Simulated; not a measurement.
# ZrAu: shifting one sublattice

This session takes ZrAu and sets out to measure how stiffly every Zr atom is held.

Program: an electronic-structure code. Level of theory: DFT PBEsol, scalar-relativistic, plane waves, PAW. These are calculated values, not measurements.

## (1) The structure to begin with

The structure is tetragonal, space group P4/mmm (No. 123). The conventional cell has a = 3.166 Å, b = 3.166 Å, c = 3.918 Å, α = 90.00°, β = 90.00°, γ = 90.00°. Zr (site symmetry 4/mmm) is surrounded by 8 Au at 2.97 Å and 4 Zr at 3.17 Å. Around Au (site symmetry 4/mmm) lie 8 Zr at 2.97 Å and 4 Au at 3.17 Å.

As a file:

```cif
data_structure
_symmetry_space_group_name_H-M 'P 1'
_symmetry_Int_Tables_number 1
_cell_length_a 3.1657
_cell_length_b 3.1657
_cell_length_c 3.9175
_cell_angle_alpha 90.000
_cell_angle_beta 90.000
_cell_angle_gamma 90.000
_cell_volume 39.26
loop_
_atom_site_label
_atom_site_type_symbol
_atom_site_fract_x
_atom_site_fract_y
_atom_site_fract_z
_atom_site_occupancy
Zr1 Zr 0.00000 0.00000 0.00000 1
Au1 Au 0.50000 0.50000 0.50000 1
```

It goes back to an entry of the Materials Project, which need not be the stable form.

No relaxation comes first: the listed cell is the starting point.

## (2) Zero of the scan

File input.yaml:

```yaml
crystal:
  lattice:
    - [3.16565572, 0.0, 0.0]
    - [0.0, 3.16565572, 0.0]
    - [0.0, 0.0, 3.91754428]
  atoms:
    - { symbol: Zr, position: [0.0, 0.0, 0.0] }
    - { symbol: Au, position: [0.5, 0.5, 0.5] }
basis:
  ecutwfc: 420
kpoints:
  mp_grid: { grid: [16, 16, 12] }
hamiltonian:
  xc: pbesol
scf:
  occupations: { method: gaussian, width: 0.15 }
output:
  forces: true
  stress: true
  eigenvalues: true
```

The program printed, cut to the lines that bear on the results:

```text
Warning: RAYON_NUM_THREADS=1 ignored (pool sized by the plan → 1); use --threads N
[...]
Pseudopotentials: kind: paw
Pseudopotential: Zr, paw, valence charge 12, recommended cutoff 420 eV (normal), Zr.paw
Pseudopotential: Au, paw, valence charge 19, recommended cutoff 420 eV (normal), Au.paw
Functional definition: PBEsol
[...]
Crystal: 2 atoms, lattice volume = 39.259 Å³
Basis set: ecut = 420 eV, 781 PW (Γ), exchange–correlation on 48×48×54 points (8 copies of the dense FFT grid, shifted against one another)
Bands: 20, of which v1, the nominal top of the filled ones, is band 16 counted from 1 (15 counted from 0)
Symmetry: 16 space group operations
Space group: P4/mmm (ITA 123), of the structure as read, at distance tolerance 3.4e-5 Å
k-points: 315 of 3072
[...]
SCF iter   1: F=—  HF=-17136.794676 eV  |F-HF|=—  |Δ(HF+E_count)|=         —  Δρ=5.36e-3  dr2=1.06e-2  ethr=1.77e-3  ⟨swp⟩=4.1  Hψ=23940  notcnv=0
[...]
SCF iter   6: F=-17136.792972 eV  HF=-17136.792972 eV  |F-HF|=6.05e-9  |Δ(HF+E_count)|=   7.13e-8  Δρ=4.88e-6  dr2=1.15e-8  ethr=3.23e-10  ⟨swp⟩=4.5  Hψ=21737  notcnv=0
[...]
SCF converged after 6 iterations
Free energy (F): -17136.792972 eV
[...]
E sigma→0 (E₀):  -17136.779877 eV
Entropy (-TS):   -0.026189 eV (-13.094 meV/atom)
Fermi energy:    17.403139 eV
[...]
--- Forces (eV/Å), atoms counted from 1 ---
  atom   1  Zr    -0.00000000     0.00000000     0.00000000
  atom   2  Au     0.00000000    -0.00000000     0.00000000
[...]
--- Stress (GPa, compression-positive) ---
       -4.524854       0.000000       0.000000
        0.000000      -4.524854       0.000000
        0.000000       0.000000      -2.458932
  P = ⅓ Tr σ = -3.8362 GPa (-38.362 kbar)
--- Band table (eV; the first three rows and the last of 315) ---
  k-point 0: bands = ["-88.8042", "-40.1888", "-40.1277", "-40.1277", "-31.6062", "-9.7107", "-9.3332", "-9.3332", "9.1864", "11.2885", "11.3376", "12.8828", "12.8828", "13.5331", "16.9795", "17.9188", "20.7078", "21.0777", "21.0777", "21.6019"]
[...]
```

Wall time 12 s (1 thread of an Arm CPU, shared host); peak memory 0.47 GiB.

The reference gives a free energy of -17136.7930 eV, pressure -3.84 GPa, largest force 0.000 eV/Å and gap on the mesh none (metal).

## (3) Setting up shifting one sublattice

Every Zr atom is moved by x along the Cartesian unit vector (0.000, 0.000, 1.000); the cell and all other atoms stay fixed. Forces below are components along that vector, summed over the moved atoms.

## (4) At x = -0.500 Å

Edit input.yaml of step 2 so:

```diff
@@ -6,3 +6,3 @@
   atoms:
-    - { symbol: Zr, position: [0.0, 0.0, 0.0] }
+    - { symbol: Zr, position: [0.0, 0.0, -0.127630976] }
     - { symbol: Au, position: [0.5, 0.5, 0.5] }
```

The program printed, cut to the lines that bear on the results:

```text
Warning: RAYON_NUM_THREADS=1 ignored (pool sized by the plan → 1); use --threads N
[...]
Pseudopotentials: kind: paw
Pseudopotential: Zr, paw, valence charge 12, recommended cutoff 420 eV (normal), Zr.paw
Pseudopotential: Au, paw, valence charge 19, recommended cutoff 420 eV (normal), Au.paw
Functional definition: PBEsol
[...]
Crystal: 2 atoms, lattice volume = 39.259 Å³
Basis set: ecut = 420 eV, 781 PW (Γ), exchange–correlation on 48×48×54 points (8 copies of the dense FFT grid, shifted against one another)
Bands: 20, of which v1, the nominal top of the filled ones, is band 16 counted from 1 (15 counted from 0)
Symmetry: 8 space group operations
Space group: P4mm (ITA 99), of the structure as read, at distance tolerance 3.4e-5 Å
k-points: 315 of 3072 (time reversal used)
[...]
SCF iter   1: F=—  HF=-17136.247328 eV  |F-HF|=—  |Δ(HF+E_count)|=         —  Δρ=6.57e-3  dr2=1.26e-2  ethr=1.77e-3  ⟨swp⟩=4.0  Hψ=24345  notcnv=0
[...]
SCF iter   6: F=-17136.245703 eV  HF=-17136.245703 eV  |F-HF|=4.75e-9  |Δ(HF+E_count)|=   5.23e-8  Δρ=7.00e-6  dr2=1.78e-8  ethr=3.23e-10  ⟨swp⟩=5.0  Hψ=24288  notcnv=0
[...]
SCF converged after 6 iterations
Free energy (F): -17136.245703 eV
[...]
E sigma→0 (E₀):  -17136.234382 eV
Entropy (-TS):   -0.022641 eV (-11.320 meV/atom)
Fermi energy:    17.496196 eV
[...]
--- Forces (eV/Å), atoms counted from 1 ---
  atom   1  Zr     0.00000000     0.00000000     2.43432303
  atom   2  Au    -0.00000000     0.00000000    -2.43414545
[...]
--- Stress (GPa, compression-positive) ---
       12.114808       0.000000      -0.000000
        0.000000      12.114808       0.000000
       -0.000000       0.000000       2.365093
  P = ⅓ Tr σ = 8.8649 GPa (88.649 kbar)
--- Band table (eV; the first three rows and the last of 315) ---
  k-point 0: bands = ["-89.1056", "-40.4620", "-40.4612", "-40.4612", "-31.4932", "-9.6088", "-9.2970", "-9.2970", "9.2534", "10.6900", "11.1623", "12.6774", "12.6774", "12.8953", "16.9149", "17.2596", "20.6798", "20.6798", "21.7032", "22.4614"]
[...]
```

Wall time 23 s (1 thread of an Arm CPU, shared host); peak memory 0.51 GiB.

## (5) Point x = 0.375 Å

Edit input.yaml of step 4 so:

```diff
@@ -6,3 +6,3 @@
   atoms:
-    - { symbol: Zr, position: [0.0, 0.0, -0.127630976] }
+    - { symbol: Zr, position: [0.0, 0.0, 0.095723232] }
     - { symbol: Au, position: [0.5, 0.5, 0.5] }
```

The program printed, cut to the lines that bear on the results:

```text
Warning: RAYON_NUM_THREADS=1 ignored (pool sized by the plan → 1); use --threads N
[...]
Pseudopotentials: kind: paw
Pseudopotential: Zr, paw, valence charge 12, recommended cutoff 420 eV (normal), Zr.paw
Pseudopotential: Au, paw, valence charge 19, recommended cutoff 420 eV (normal), Au.paw
Functional definition: PBEsol
[...]
Crystal: 2 atoms, lattice volume = 39.259 Å³
Basis set: ecut = 420 eV, 781 PW (Γ), exchange–correlation on 48×48×54 points (8 copies of the dense FFT grid, shifted against one another)
Bands: 20, of which v1, the nominal top of the filled ones, is band 16 counted from 1 (15 counted from 0)
Symmetry: 8 space group operations
Space group: P4mm (ITA 99), of the structure as read, at distance tolerance 3.4e-5 Å
k-points: 315 of 3072 (time reversal used)
[...]
SCF iter   1: F=—  HF=-17136.496274 eV  |F-HF|=—  |Δ(HF+E_count)|=         —  Δρ=6.19e-3  dr2=1.07e-2  ethr=1.77e-3  ⟨swp⟩=4.0  Hψ=24236  notcnv=0
[...]
SCF iter   6: F=-17136.494923 eV  HF=-17136.494923 eV  |F-HF|=1.90e-9  |Δ(HF+E_count)|=   2.62e-8  Δρ=5.28e-6  dr2=9.57e-9  ethr=3.23e-10  ⟨swp⟩=4.5  Hψ=22432  notcnv=0
[...]
SCF converged after 6 iterations
Free energy (F): -17136.494923 eV
[...]
E sigma→0 (E₀):  -17136.482182 eV
Entropy (-TS):   -0.025481 eV (-12.741 meV/atom)
Fermi energy:    17.440123 eV
[...]
--- Forces (eV/Å), atoms counted from 1 ---
  atom   1  Zr    -0.00000000     0.00000000    -1.60701380
  atom   2  Au     0.00000000     0.00000000     1.60685051
[...]
--- Stress (GPa, compression-positive) ---
        4.780582       0.000000      -0.000000
        0.000000       4.780582       0.000000
       -0.000000       0.000000       0.530527
  P = ⅓ Tr σ = 3.3639 GPa (33.639 kbar)
--- Band table (eV; the first three rows and the last of 315) ---
  k-point 0: bands = ["-88.9689", "-40.3347", "-40.3119", "-40.3119", "-31.5386", "-9.6432", "-9.3123", "-9.3123", "9.2280", "10.9739", "11.2118", "12.7676", "12.7676", "13.1841", "17.1264", "17.2703", "20.8528", "20.8528", "21.6412", "21.8172"]
[...]
```

It took 23 s on 1 thread of an Arm CPU, shared host; peak memory 0.51 GiB.

## (6) x = -0.250 Å

Edit input.yaml of step 5 so:

```diff
@@ -6,3 +6,3 @@
   atoms:
-    - { symbol: Zr, position: [0.0, 0.0, 0.095723232] }
+    - { symbol: Zr, position: [0.0, 0.0, -0.063815488] }
     - { symbol: Au, position: [0.5, 0.5, 0.5] }
```

The program printed, cut to the lines that bear on the results:

```text
Warning: RAYON_NUM_THREADS=1 ignored (pool sized by the plan → 1); use --threads N
[...]
Pseudopotentials: kind: paw
Pseudopotential: Zr, paw, valence charge 12, recommended cutoff 420 eV (normal), Zr.paw
Pseudopotential: Au, paw, valence charge 19, recommended cutoff 420 eV (normal), Au.paw
Functional definition: PBEsol
[...]
Crystal: 2 atoms, lattice volume = 39.259 Å³
Basis set: ecut = 420 eV, 781 PW (Γ), exchange–correlation on 48×48×54 points (8 copies of the dense FFT grid, shifted against one another)
Bands: 20, of which v1, the nominal top of the filled ones, is band 16 counted from 1 (15 counted from 0)
Symmetry: 8 space group operations
Space group: P4mm (ITA 99), of the structure as read, at distance tolerance 3.4e-5 Å
k-points: 315 of 3072 (time reversal used)
[...]
SCF iter   1: F=—  HF=-17136.661435 eV  |F-HF|=—  |Δ(HF+E_count)|=         —  Δρ=5.58e-3  dr2=9.90e-3  ethr=1.77e-3  ⟨swp⟩=4.1  Hψ=24072  notcnv=0
[...]
SCF iter   6: F=-17136.660062 eV  HF=-17136.660062 eV  |F-HF|=3.31e-9  |Δ(HF+E_count)|=   5.74e-8  Δρ=4.81e-6  dr2=9.68e-9  ethr=3.23e-10  ⟨swp⟩=4.5  Hψ=21974  notcnv=0
[...]
SCF converged after 6 iterations
Free energy (F): -17136.660062 eV
[...]
E sigma→0 (E₀):  -17136.646583 eV
Entropy (-TS):   -0.026958 eV (-13.479 meV/atom)
Fermi energy:    17.428140 eV
[...]
--- Forces (eV/Å), atoms counted from 1 ---
  atom   1  Zr     0.00000000     0.00000000     1.05956168
  atom   2  Au    -0.00000000     0.00000000    -1.05950483
[...]
--- Stress (GPa, compression-positive) ---
       -0.385640       0.000000      -0.000000
        0.000000      -0.385640       0.000000
       -0.000000       0.000000      -0.985104
  P = ⅓ Tr σ = -0.5855 GPa (-5.855 kbar)
--- Band table (eV; the first three rows and the last of 315) ---
  k-point 0: bands = ["-88.8764", "-40.2531", "-40.2084", "-40.2084", "-31.5736", "-9.6801", "-9.3205", "-9.3205", "9.2055", "11.1768", "11.2518", "12.8309", "12.8309", "13.3807", "17.0450", "17.5862", "20.9772", "20.9772", "21.2561", "21.6174"]
[...]
```

It took 22 s on 1 thread of an Arm CPU, shared host; peak memory 0.51 GiB.

## (7) The scan collected

The scan, with free energies counted from the undisturbed cell:

| x (Å) | ΔE (meV/cell) | force on the moved atoms (eV/Å) | pressure (GPa) |
| --- | --- | --- | --- |
| -0.500 | 547.3 | 2.434 | 8.9 |
| -0.250 | 132.9 | 1.060 | -0.6 |
| 0.000 | 0.0 | 0.000 | -3.8 |
| 0.375 | 298.0 | -1.607 | 3.4 |

## (8) Outcome

| quantity | value |
| --- | --- |
| force constant along x, from the points at -0.250, 0 and 0.375 Å | 4.26 eV/Å² |

Near the site the force constant is 4.26 eV/Å². The step of 0.38 Å is wide, so anharmonic terms mix in. The undisturbed cell stays the lowest of the sampled points. The runs treat Au without spin-orbit coupling.
